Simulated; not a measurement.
# GaH₃+ (doublet): trial inputs and their diagnosis

3 inputs are run for GaH₃+ (doublet) as typed; the log has to tell whether the result can be used and what must change.

The runs use an electronic-structure code, Gaussian basis; the settings change from run to run.

25 further runs of the same task are left out: 5 for a known fault of the program, 7 that didn't finish, 13 set aside as unsound or not needed.

## (1) The geometry

The geometry is a PBE0/def2-TZVP stationary point (not a proven minimum) of the parent state, kept for this charge and spin. No spin-orbit coupling is included. 

4 atoms, charge 1, spin multiplicity 2.

Atoms are counted from 1 here; the program's logs count them from 0.

Bond lengths: Ga1–H2 1.585 Å, Ga1–H3 1.955 Å, Ga1–H4 1.955 Å, H3–H4 0.811 Å. Angles: H2–Ga1–H3 100.5°, H2–Ga1–H4 100.5°, H3–Ga1–H4 23.9°, Ga1–H3–H4 78.0°, Ga1–H4–H3 78.0°.

## (2) Attempt 1

File in.yaml:

```yaml
crystal:
  periodic: [false, false, false]
  atoms:
    - {symbol: Ga, position_ang: [0.000000, 0.027726, -0.045695]}
    - {symbol: H, position_ang: [0.000000, -1.477599, -0.541473]}
    - {symbol: H, position_ang: [0.405418, -0.220158, 1.851181]}
    - {symbol: H, position_ang: [-0.405418, -0.220158, 1.851181]}
basis:
  gaussian: {orbitals: "6-31G*"}
total_charge: 1
magnetization: {spin_polarized: false, initial_magnetization: 1}
correlation: {method: fic_mrcisd_q_relaxed, electrons: outside_noble_gas, active_space: {window: {electrons: 3, orbitals: 2}, states: [{multiplicity: 2, weights: [1, 0.5, 1, 1]}]}}
```

Run with:

```bash
> dft run in.yaml --threads 1 --pin off --events-out ev --progress --plain --max-ram 2393MiB
```

What it wrote:

```text
Functional definition: HF
  name "HF"
  cite "Fock, Z. Phys. 61, 126 (1930) doi:10.1007/BF01340294"
  parent pbe
  exchange = exact_x
  correlation = 0
687 factors; integrals over basis functions are off by at most 2.0e-7 eV
mean field evaluation 1: about -52363.6950 eV, gradient 6.6e0 eV
mean field evaluation 2: about -52363.7121 eV, gradient 6.6e0 eV
mean field evaluation 4: about -52364.1813 eV, gradient 1.3e0 eV
mean field evaluation 8: about -52364.2163 eV, gradient 1.6e-1 eV
mean field -52364.21662122 eV, -1924.3494670891 hartree, gradient 3.3e-6 eV, S^2 0.750000; 0 other end points of the search recorded, 0 dependent functions left out
reference -52364.21662122 eV, -1924.3494670891 hartree; 17, 16 occupied and 24, 25 virtual orbitals, 687 factors
Error: 4 states are sought, and the space of determinants holds 2 states of this symmetry and spin
```

Run time: 0.42 s. Hardware: 1 thread of Intel Xeon 6975P-C, shared host.

**Diagnosis.** The run stopped with an error. It says: «4 states are sought, and the space of determinants holds 2 states of this symmetry and spin». Cure: ask for fewer states or enlarge the space.

## (3) Attempt 2

File in.yaml:

```yaml
crystal:
  periodic: [false, false, false]
  atoms:
    - {symbol: Ga, position_ang: [0.000000, 0.027726, -0.045695]}
    - {symbol: H, position_ang: [0.000000, -1.477599, -0.541473]}
    - {symbol: H, position_ang: [0.405418, -0.220158, 1.851181]}
    - {symbol: H, position_ang: [-0.405418, -0.220158, 1.851181]}
basis:
  gaussian: {orbitals: def2-SVPD}
total_charge: 1
magnetization: {spin_polarized: false, initial_magnetization: 1}
correlation: {method: dmrg, electrons: valence}
output: {forces: true}
```

The command is unchanged.

What it wrote:

```text
Error: YAML parse error: error: line 12 column 23: unknown variant `dmrg`, expected one of mp2, rpa, ccsd, ccsd_t, bccd, bccd_t, ccsdt, ccsdt_q, ccsdt_q_b, ccsdtq, fci, sc_nevpt2, fic_nevpt4_sd, fic_mrcisd_q, fic_mrcisd_q_relaxed
  --> <input>:12:23
   |
10 | total_charge: 1
11 | magnetization: {spin_polarized: false, initial_magnetization: 1}
12 | correlation: {method: dmrg, electrons: valence}
   |                       ^ unknown variant `dmrg`, expected one of mp2, rpa, ccsd, ccsd_t, bccd, bccd_t, ccsdt, ccsdt_q, ccsdt_q_b, ccsdtq, fci, sc_nevpt2, fic_nevpt4_sd, fic_mrcisd_q, fic_mrcisd_q_relaxed
13 | output: {forces: true}
   |
```

It took 0.03 s on 1 thread of Intel Xeon 6975P-C, shared host.

Diagnosis: The run was refused. The method's name isn't one that the program knows. Fix: name one from the list in the message.

## (4) Attempt 3

File in.yaml:

```yaml
crystal:
  periodic: [false, false, false]
  atoms:
    - {symbol: Ga, position_ang: [0.000000, 0.027726, -0.045695]}
    - {symbol: H, position_ang: [0.000000, -1.477599, -0.541473]}
    - {symbol: H, position_ang: [0.405418, -0.220158, 1.851181]}
    - {symbol: H, position_ang: [-0.405418, -0.220158, 1.851181]}
basis:
  gaussian: {orbitals: def2-TZVPP}
total_charge: 1
magnetization: {spin_polarized: false, initial_magnetization: 1}
correlation: {method: fci, electrons: all}
```

Launched as before.

What it wrote:

```text
Functional definition: HF
  name "HF"
  cite "Fock, Z. Phys. 61, 126 (1930) doi:10.1007/BF01340294"
  parent pbe
  exchange = exact_x
  correlation = 0
1102 factors; integrals over basis functions are off by at most 1.7e-7 eV
mean field evaluation 1: about -52371.6154 eV, gradient 8.1e0 eV
mean field evaluation 2: about -52371.6152 eV, gradient 8.0e0 eV
mean field evaluation 4: about -52372.2012 eV, gradient 1.2e0 eV
mean field evaluation 8: about -52372.2338 eV, gradient 2.1e-3 eV
mean field -52372.23380748 eV, -1924.6440932497 hartree, gradient 4.3e-6 eV, S^2 0.750000; 0 other end points of the search recorded, 0 dependent functions left out
mean field evaluation 16: about -52372.3072 eV, gradient 1.1e0 eV
reference -52372.23380748 eV, -1924.6440932497 hartree; 17, 16 occupied and 73, 74 virtual orbitals, 1102 factors
Error: with its determinants' occupation strings, the run needs more than 1.7e10 GiB of memory, and 2.33 GiB are given
refused for memory
```

Wall time 1.9 s (1 thread of Intel Xeon 6975P-C, shared host); peak memory 0.35 GiB.

What is wrong: The run was refused for memory. The method is too large for the memory allowed. To mend it, freeze cores, shrink the basis or take a lower level.

## (5) How the runs ended

```
attempt                          level                ended                                                                                        cause    time
      1  MRCISD+Q(relaxed)(3,2)/6-31G*  stopped by an error  4 states are sought, and the space of determinants holds 2 states of this symmetry and spin  0.42 s
      2               'dmrg'/def2-SVPD              refused                                           the method's name isn't one that the program knows  0.03 s
      3                 FCI/def2-TZVPP        out of memory                                               the method is too large for the memory allowed   1.9 s
```

1 stopped by an error, 1 refused, 1 out of memory.
